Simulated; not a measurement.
# LaP: band gap under strain, part 2 of 2

Plane waves, PAW. Earlier steps stand in the parts before.

## Step 6: +4.9 % strain along z alone: r2SCAN

input.yaml

```yaml
crystal:
  lattice:
    - [0.0, 3.0374387734, 3.1850582977]
    - [3.0374387734, 0.0, 3.1850582977]
    - [3.0374387734, 3.0374387734, 0.0]
  atoms:
    - { symbol: La, position: [0.0, 0.0, 0.0] }
    - { symbol: P, position: [0.5, 0.5, 0.5] }
kpoints:
  mp_grid: { grid: [8, 8, 8] }
  band_path:
    path:
      - [0.0, 0.0, 0.0]
      - [0.5, 0.0, 0.5]
      - [0.625, 0.25, 0.625]
      - [0.375, 0.375, 0.75]
      - [0.5, 0.5, 0.5]
      - [0.5, 0.25, 0.75]
      - [0.5, 0.5, 0.0]
    npoints: 1
hamiltonian:
  xc: r2scan
scf:
  occupations: { method: fermi_dirac, width: 0.02 }
  n_extra_bands: 4
output:
  forces: true
  stress: true
  eigenvalues: true
```

Started as:

```sh
$ dft run input.yaml --threads 4 --pin off --max-ram 4608MiB --backend cpu --events-out ev --progress --plain --runs-dir out
```

Log, shortened:

```text
Warning: RAYON_NUM_THREADS=4 ignored (pool sized by the plan → 4); use --threads N
scf.n_extra_bands = 4 over 8 filled bands (N_el = 16.0): the run solves 12 bands
[...]
Pseudopotentials: kind: paw
Pseudopotential: La, paw, valence charge 11, recommended cutoff 500 eV (meta_gga), La.paw
Pseudopotential: P, paw, valence charge 5, recommended cutoff 500 eV (meta_gga), P.paw
Functional definition: r2SCAN
[...]
Crystal: 2 atoms, lattice volume = 58.771 Å³
Basis set: ecut = 500 eV, 1467 PW (Γ), exchange–correlation on 144×144×128 points (64 copies of the dense FFT grid, shifted against one another)
Bands: 12, of which v1, the nominal top of the filled ones, is band 8 counted from 1 (7 counted from 0)
Symmetry: 16 space group operations
Space group: I4/mmm (ITA 139), of the structure as read, at distance tolerance 3.9e-5 Å
k-points: 59 of 512
[...]
SCF iter   1: F=—  HF=-7027.408263 eV  |F-HF|=—  |Δ(HF+E_count)|=         —  Δρ=7.75e-3  dr2=6.78e-2  dr2_τ=6.62e-3  ethr=1.77e-3  ⟨swp⟩=5.3  Hψ=3948  notcnv=0
[...]
SCF iter   6: F=-7027.427887 eV  HF=-7027.427887 eV  |F-HF|=1.83e-10  |Δ(HF+E_count)|=   3.77e-7  Δρ=5.22e-6  dr2=1.39e-8  dr2_τ=1.93e-9  ethr=6.25e-10  ⟨swp⟩=7.2  Hψ=4274  notcnv=0
[...]
NSCF: frozen V_eff on 7 k-points
SCF converged after 6 iterations
Free energy (F): -7027.427887 eV
[...]
E sigma→0 (E₀):  -7027.427874 eV
Entropy (-TS):   -0.000025 eV (-0.012 meV/atom)
Fermi energy:    8.319617 eV
[...]
--- Forces (eV/Å), atoms counted from 1 ---
  atom   1  La    -0.00000000    -0.00000000     0.00000000
  atom   2  P      0.00000000    -0.00000000     0.00000000
[...]
--- Stress (GPa, compression-positive) ---
       -1.438295       0.000000       0.000000
        0.000000      -1.438295       0.000000
        0.000000       0.000000      -6.147799
  P = ⅓ Tr σ = -3.0081 GPa (-30.081 kbar)
--- Band table (eV; the first three rows and the last of 59) ---
  k-point 0: bands = ["-24.9690", "-8.0729", "-8.0598", "-8.0598", "-1.3024", "8.1135", "8.2354", "8.2354", "9.9309", "10.3026", "10.3026", "10.6856"]
[...]
```

Wall time 3 s (4 threads of Arm Neoverse V1, shared host); peak memory 0.56 GiB.

Gap with r2SCAN: 0.17 eV, valence top at Γ, conduction bottom at (0.50, 0.50, 0.00). Least direct gap: 0.42 eV.

Stress along x, y, z: -1.44, -1.44, -6.15 GPa (compression positive).

## Step 7: +4.9 % strain along z alone: HSE06

input.yaml, as its differences from that of step 6:

```diff
@@ -9,3 +9,3 @@
 kpoints:
-  mp_grid: { grid: [8, 8, 8] }
+  mp_grid: { grid: [6, 6, 6] }
   band_path:
@@ -21,3 +21,3 @@
 hamiltonian:
-  xc: r2scan
+  xc: hse06
 scf:
@@ -29 +29,5 @@
   eigenvalues: true
+  write_density: true
+  write_potential: true
+  elf: true
+  volumetric_format: npy
```

Started as:

```sh
$ dft run input.yaml --threads 4 --pin off --max-ram 4608MiB --backend cpu --events-out ev --progress --plain --runs-dir out
```

Log, shortened:

```text
Warning: output.stress: scf.convergence.dr2_threshold = 1e-7 eV (the SCF's general default) is looser than the 2e-10 eV advised for a printed stress (1e-10 eV for each atom of the cell: 2). What an SCF threshold leaves in a stress goes as its square root, and in the free energy as the [...]
Warning: output.stress: scf.exx.energy_threshold = 1e-6 eV is looser than the 2e-8 eV advised for a stress under a hybrid functional (1e-8 eV for each atom of the cell: 2). Every SCF of the exchange loop can meet its threshold on dr2 while the loop round them stops early: no threshold on [...]
Warning: RAYON_NUM_THREADS=4 ignored (pool sized by the plan → 4); use --threads N
scf.n_extra_bands = 4 over 8 filled bands (N_el = 16.0): the run solves 12 bands
[...]
[... 4 set-up lines as earlier in the session ...]
[...]
Crystal: 2 atoms, lattice volume = 58.771 Å³
Basis set: ecut = 420 eV, 1147 PW (Γ), exchange–correlation on 60×60×60 points (8 copies of the dense FFT grid, shifted against one another)
[...]
hybrid outer 2: dexx = +7.177e-7 eV, tail = 2.17e-8 eV, Δε = 3.83e-3 eV (about 1.32e-4 eV left of the loop's levels)
NSCF: frozen V_eff on 7 k-points
hybrid SCF converged: 2 outer / 11 inner (+8 warm-up), last move |dexx| = 7.18e-7 eV, tail = 2.17e-8 eV
Stability not checked: this state was not tested for a lower state beside it, because the functional holds exact exchange (a hybrid, or Hartree-Fock), whose exchange loop this test does not read (fock_operator; see scf.lower_state_search)
Free energy (F): -7014.131743 eV
Frozen-core exchange: fock
[...]
E sigma→0 (E₀):  -7014.131734 eV
Entropy (-TS):   -0.000016 eV (-0.008 meV/atom)
Fermi energy:    8.243463 eV
[...]
--- Forces (eV/Å), atoms counted from 1 ---
  atom   1  La    -0.00000000    -0.00000000     0.00000000
  atom   2  P      0.00000000     0.00000000    -0.00000000
[...]
--- Stress (GPa, compression-positive) ---
       -2.229937       0.000000       0.000000
        0.000000      -2.229937       0.000000
        0.000000       0.000000      -6.821801
  P = ⅓ Tr σ = -3.7606 GPa (-37.606 kbar)
--- Band table (eV; the first three rows and the last of 30) ---
  k-point 0: bands = ["-26.6981", "-9.0733", "-9.0733", "-9.0728", "-2.2584", "8.0178", "8.1286", "8.1286", "10.0136", "10.4166", "10.4166", "10.7483"]
[...]
```

It took 60 s on 4 threads of Arm Neoverse V1, shared host; peak memory 1.8 GiB.

Gap with HSE06: 0.23 eV, valence top at Γ, conduction bottom at (0.50, 0.50, 0.00). Least direct gap: 0.59 eV.

## Step 8: -5.8 % strain along y alone: PBE

It is tetragonal, I4/mmm (No. 139); a = 4.296 Å, c = 5.726 Å in the conventional setting, 26.41 Å³ an atom. Near La stand 6 P at 2.86–3.04 Å; near P stand 6 La at 2.86–3.04 Å.

input.yaml

```yaml
crystal:
  lattice:
    - [0.0, 2.8627860439, 3.0374387734]
    - [3.0374387734, 0.0, 3.0374387734]
    - [3.0374387734, 2.8627860439, 0.0]
  atoms:
    - { symbol: La, position: [0.0, 0.0, 0.0] }
    - { symbol: P, position: [0.5, 0.5, 0.5] }
kpoints:
  mp_grid: { grid: [8, 8, 8] }
  band_path:
    path:
      - [0.0, 0.0, 0.0]
      - [0.5, 0.0, 0.5]
      - [0.625, 0.25, 0.625]
      - [0.375, 0.375, 0.75]
      - [0.5, 0.5, 0.5]
      - [0.5, 0.25, 0.75]
    npoints: 1
hamiltonian:
  xc: pbe
scf:
  occupations: { method: fermi_dirac, width: 0.02 }
  n_extra_bands: 4
output:
  forces: true
  stress: true
  eigenvalues: true
```

Started as:

```sh
$ dft run input.yaml --threads 4 --pin off --max-ram 4608MiB --backend cpu --events-out ev --progress --plain --runs-dir out
```

Log:

```text
Warning: RAYON_NUM_THREADS=4 ignored (pool sized by the plan → 4); use --threads N
scf.n_extra_bands = 4 over 8 filled bands (N_el = 16.0): the run solves 12 bands
[... 9 set-up lines as earlier in the session ...]
Crystal: 2 atoms, lattice volume = 52.824 Å³
Basis set: ecut = 420 eV, 1009 PW (Γ), exchange–correlation on 60×60×60 points (8 copies of the dense FFT grid, shifted against one another)
Bands: 12, of which v1, the nominal top of the filled ones, is band 8 counted from 1 (7 counted from 0)
[... 1 set-up line as earlier in the session ...]
Space group: I4/mmm (ITA 139), of the structure as read, at distance tolerance 3.8e-5 Å
k-points: 59 of 512
[... 8 set-up lines as earlier in the session ...]
SCF iter   1: F=—  HF=-7008.860993 eV  |F-HF|=—  |Δ(HF+E_count)|=         —  Δρ=1.18e-3  dr2=9.56e-4  ethr=1.77e-3  ⟨swp⟩=5.4  Hψ=3862  notcnv=0
preconditioner: auto → Kerker (q_TF=auto, 2.236 Å⁻¹)  [metal: Δε(μ)=0.035 eV  Ē_g=11.017 eV  σ=0.020 eV  W_gap=0.39  n_scr=14 (ndim 8)  ℏωp=19.1 eV  f_vac=0.000  D(μ)=0.50/eV (n_scr^D=0)]
SCF iter   2: F=—  HF=-7008.859954 eV  |F-HF|=—  |Δ(HF+E_count)|=   1.04e-3  Δρ=5.73e-4  dr2=1.65e-4  ethr=5.97e-6  ⟨swp⟩=2.9  Hψ=2043  notcnv=0
SCF iter   3: F=—  HF=-7008.859950 eV  |F-HF|=—  |Δ(HF+E_count)|=   4.01e-6  Δρ=1.35e-4  dr2=1.06e-5  ethr=1.03e-6  ⟨swp⟩=2.3  Hψ=1357  notcnv=0
SCF iter   4: F=—  HF=-7008.859944 eV  |F-HF|=—  |Δ(HF+E_count)|=   5.91e-6  Δρ=4.40e-5  dr2=1.25e-6  ethr=6.65e-8  ⟨swp⟩=2.4  Hψ=1186  notcnv=0
SCF iter   5: F=—  HF=-7008.859945 eV  |F-HF|=—  |Δ(HF+E_count)|=   2.57e-7  Δρ=1.29e-5  dr2=1.36e-7  ethr=7.84e-9  ⟨swp⟩=2.2  Hψ=1099  notcnv=0
SCF iter   6: F=-7008.859945 eV  HF=-7008.859945 eV  |F-HF|=4.20e-9  |Δ(HF+E_count)|=   3.96e-8  Δρ=3.83e-6  dr2=8.14e-9  ethr=6.25e-10  ⟨swp⟩=5.8  Hψ=3355  notcnv=0
SCF 1 converged in 6 iterations: F = -7008.859945 eV  dr2 = 8.14e-9
NSCF: frozen V_eff on 6 k-points
SCF converged after 6 iterations
Free energy (F): -7008.859945 eV
Harris-Foulkes:  -7008.859945 eV  (|F-HF|=4.20e-9)
Internal energy: -7008.859307 eV  (E = F + TS)
E sigma→0 (E₀):  -7008.859626 eV
Entropy (-TS):   -0.000637 eV (-0.319 meV/atom)
Fermi energy:    9.456802 eV
--- Per-component energies (eV) ---
  E_band       = -30.296462
  E_kinetic    = 263.385024
  E_local      = -379.693724  (includes V_loc(G=0)·N_el)
  E_nonlocal   = 129.965855
  E_hartree    = 118.571281
  E_xc         = -201.839007
  E_vxc        = -209.590193  (∫ρ·V_xc dr)
  E_paw        = -5986.085021  (= ΣΔE_a)
  E_vpaw       = -71.506958  (= ΣTr[D̂ρ^β])
  E_aug_tail   = 0.000003  (compensation charges beyond the density's cutoff)
  E_ewald      = -953.163718
  E_smearing   = -0.000637  (= −TS)
  E_closure    = -0.000000  (closes the sum)
  Σ components = -7008.859945   (vs F -7008.859945, Δ=0.00e0)
--- Forces (eV/Å), atoms counted from 1 ---
  atom   1  La    -0.00000000     0.00000000     0.00000000
  atom   2  P      0.00000000    -0.00000000     0.00000000
  max |Σ_I F_I| component: 2.07e-30 eV/Å
--- Stress (GPa, compression-positive) ---
        0.881181       0.000000       0.000000
        0.000000      11.358337       0.000000
        0.000000       0.000000       0.881181
  P = ⅓ Tr σ = 4.3736 GPa (43.736 kbar)
--- Band table (eV; the first three rows and the last of 59) ---
  k-point 0: bands = ["-22.2213", "-5.7820", "-5.7292", "-5.7292", "0.1305", "9.3917", "9.3917", "9.6423", "11.0103", "11.0103", "11.5349", "11.8918"]
  k-point 1: bands = ["-22.2128", "-5.8911", "-5.7587", "-5.7424", "0.3644", "8.7532", "8.9510", "9.1318", "11.1251", "11.2632", "11.5982", "12.2091"]
  k-point 2: bands = ["-22.1922", "-6.1840", "-5.7738", "-5.7718", "0.9285", "7.6006", "8.2649", "8.3526", "11.3301", "11.7899", "11.9399", "12.4677"]
  k-point 58: bands = ["-22.1358", "-6.3568", "-5.9966", "-5.9966", "0.4866", "8.9272", "9.1908", "9.1908", "9.2174", "12.4021", "12.4107", "12.5899"]
```

Run time: 1.2 s. Hardware: 4 threads of Arm Neoverse V1, shared host; peak memory 0.36 GiB.

With PBE the last filled band overlaps the next by 0.42 eV, so there is no gap.

Levels at the named points, in eV from the top of band v (v: the last filled band by count, c: the next):

| point | v−1 | v | c | c+1 |
| --- | --- | --- | --- | --- |
| Γ | -0.25 | 0.00 | 1.37 | 1.37 |
| X | -0.45 | -0.45 | -0.42 | 2.76 |
| U | -1.19 | -0.84 | 1.06 | 2.59 |
| K | -1.36 | -1.19 | 1.16 | 2.67 |
| L | -2.03 | -2.02 | 2.31 | 2.62 |
| W | -1.30 | -0.89 | 1.88 | 1.94 |

## Step 9: -5.8 % strain along y alone: r2SCAN

input.yaml, as its differences from that of step 8:

```diff
@@ -20,3 +20,3 @@
 hamiltonian:
-  xc: pbe
+  xc: r2scan
 scf:
@@ -28 +28,5 @@
   eigenvalues: true
+  write_density: true
+  write_potential: true
+  elf: true
+  volumetric_format: npy
```

Started as:

```sh
$ dft run input.yaml --threads 4 --pin off --max-ram 4608MiB --backend cpu --events-out ev --progress --plain --runs-dir out
```

Log, shortened:

```text
Warning: RAYON_NUM_THREADS=4 ignored (pool sized by the plan → 4); use --threads N
scf.n_extra_bands = 4 over 8 filled bands (N_el = 16.0): the run solves 12 bands
[...]
[... 4 set-up lines as earlier in the session ...]
[...]
Crystal: 2 atoms, lattice volume = 52.824 Å³
Basis set: ecut = 500 eV, 1355 PW (Γ), exchange–correlation on 128×128×128 points (64 copies of the dense FFT grid, shifted against one another)
Bands: 12, of which v1, the nominal top of the filled ones, is band 8 counted from 1 (7 counted from 0)
[... 2 set-up lines as earlier in the session ...]
k-points: 59 of 512
[...]
SCF iter   1: F=—  HF=-7027.326860 eV  |F-HF|=—  |Δ(HF+E_count)|=         —  Δρ=7.85e-3  dr2=5.67e-2  dr2_τ=9.42e-3  ethr=1.77e-3  ⟨swp⟩=5.7  Hψ=4056  notcnv=0
[...]
SCF iter   7: F=-7027.367300 eV  HF=-7027.367300 eV  |F-HF|=1.13e-9  |Δ(HF+E_count)|=   1.95e-8  Δρ=3.75e-6  dr2=1.32e-8  dr2_τ=1.05e-10  ethr=6.25e-10  ⟨swp⟩=11.3  Hψ=5633  notcnv=0
[...]
NSCF: frozen V_eff on 6 k-points
SCF converged after 7 iterations
Free energy (F): -7027.367300 eV
[...]
E sigma→0 (E₀):  -7027.367141 eV
Entropy (-TS):   -0.000319 eV (-0.160 meV/atom)
Fermi energy:    9.492074 eV
[...]
--- Forces (eV/Å), atoms counted from 1 ---
  atom   1  La    -0.00000000    -0.00000000     0.00000000
  atom   2  P      0.00000000    -0.00000000     0.00000000
[...]
--- Stress (GPa, compression-positive) ---
        1.736244       0.000000       0.000000
        0.000000      13.253193       0.000000
        0.000000       0.000000       1.736244
  P = ⅓ Tr σ = 5.5752 GPa (55.752 kbar)
--- Band table (eV; the first three rows and the last of 59) ---
  k-point 0: bands = ["-23.3104", "-6.4453", "-6.3920", "-6.3920", "-0.3072", "9.3440", "9.3440", "9.6268", "11.2223", "11.2223", "11.7569", "12.0823"]
[...]
```

It took 2.7 s on 4 threads of Arm Neoverse V1, shared host; peak memory 0.52 GiB.

At the r2SCAN level the bands overlap by 0.24 eV: a metal or semimetal.

Stress along x, y, z: 1.74, 13.25, 1.74 GPa (compression positive).

## Step 10: -5.8 % strain along y alone: HSE06

input.yaml, as its differences from that of step 9:

```diff
@@ -9,3 +9,3 @@
 kpoints:
-  mp_grid: { grid: [8, 8, 8] }
+  mp_grid: { grid: [6, 6, 6] }
   band_path:
@@ -20,3 +20,3 @@
 hamiltonian:
-  xc: r2scan
+  xc: hse06
 scf:
@@ -28,5 +28 @@
   eigenvalues: true
-  write_density: true
-  write_potential: true
-  elf: true
-  volumetric_format: npy
```

Started as:

```sh
$ dft run input.yaml --threads 4 --pin off --max-ram 4608MiB --backend cpu --events-out ev --progress --plain --runs-dir out
```

Log, shortened:

```text
Warning: output.stress: scf.convergence.dr2_threshold = 1e-7 eV (the SCF's general default) is looser than the 2e-10 eV advised for a printed stress (1e-10 eV for each atom of the cell: 2). What an SCF threshold leaves in a stress goes as its square root, and in the free energy as the [...]
Warning: output.stress: scf.exx.energy_threshold = 1e-6 eV is looser than the 2e-8 eV advised for a stress under a hybrid functional (1e-8 eV for each atom of the cell: 2). Every SCF of the exchange loop can meet its threshold on dr2 while the loop round them stops early: no threshold on [...]
Warning: RAYON_NUM_THREADS=4 ignored (pool sized by the plan → 4); use --threads N
scf.n_extra_bands = 4 over 8 filled bands (N_el = 16.0): the run solves 12 bands
[...]
[... 4 set-up lines as earlier in the session ...]
[...]
Crystal: 2 atoms, lattice volume = 52.824 Å³
Basis set: ecut = 420 eV, 1009 PW (Γ), exchange–correlation on 60×60×60 points (8 copies of the dense FFT grid, shifted against one another)
[...]
hybrid outer 2: dexx = +1.333e-6 eV, tail = 2.21e-8 eV, Δε = 4.02e-3 eV (about 1.33e-4 eV left of the loop's levels)
NSCF: frozen V_eff on 6 k-points
hybrid SCF converged: 2 outer / 12 inner (+8 warm-up), last move |dexx| = 1.33e-6 eV, tail = 2.21e-8 eV
Stability not checked: this state was not tested for a lower state beside it, because the functional holds exact exchange (a hybrid, or Hartree-Fock), whose exchange loop this test does not read (fock_operator; see scf.lower_state_search)
Free energy (F): -7014.102103 eV
Frozen-core exchange: fock
[...]
E sigma→0 (E₀):  -7014.101812 eV
Entropy (-TS):   -0.000581 eV (-0.290 meV/atom)
Fermi energy:    9.312656 eV
[...]
--- Forces (eV/Å), atoms counted from 1 ---
  atom   1  La    -0.00000000     0.00000000    -0.00000000
  atom   2  P      0.00000000    -0.00000000     0.00000000
[...]
--- Stress (GPa, compression-positive) ---
        0.794470       0.000000       0.000000
        0.000000      12.436439       0.000000
        0.000000       0.000000       0.794470
  P = ⅓ Tr σ = 4.6751 GPa (46.751 kbar)
--- Band table (eV; the first three rows and the last of 30) ---
  k-point 0: bands = ["-25.0258", "-7.4562", "-7.3852", "-7.3852", "-1.2970", "9.2424", "9.2424", "9.5453", "11.3055", "11.3055", "11.8799", "12.1771"]
[...]
```

It took 47 s on 4 threads of Arm Neoverse V1, shared host; peak memory 1.6 GiB.

At the HSE06 level the bands overlap by 0.23 eV: a metal or semimetal.

## Step 11: What strain did

This closing draws on all 2 parts. Changes of volume or cell count from the first structure of part 1.

Least gap in eV (negative: overlap), with the change from the unstrained cell in brackets:

| state | volume change (%) | PBE | r2SCAN | HSE06 |
| --- | --- | --- | --- | --- |
| no strain | +0.0 | -0.11 | 0.11 | 0.16 |
| +4.9 % strain along z alone | +4.9 | -0.04 (+0.07) | 0.17 (+0.06) | 0.23 (+0.07) |
| -5.8 % strain along y alone | -5.7 | -0.42 (-0.31) | -0.24 (-0.35) | -0.23 (-0.39) |

In words: The largest move of the HSE06 gap in the table is -0.383 eV, under -5.8 % strain along y alone. PBE and HSE06 differ by 0.26 eV on the unstrained gap, and by at most 0.07 eV on its change. Under +4.9 % strain along z alone PBE gives no gap, or under 0.02 eV, while HSE06 has one. Spin-orbit coupling is left out of the table, though the cell holds La (Z = 57); in an element this heavy it can shift bands and gaps by tenths of an eV.
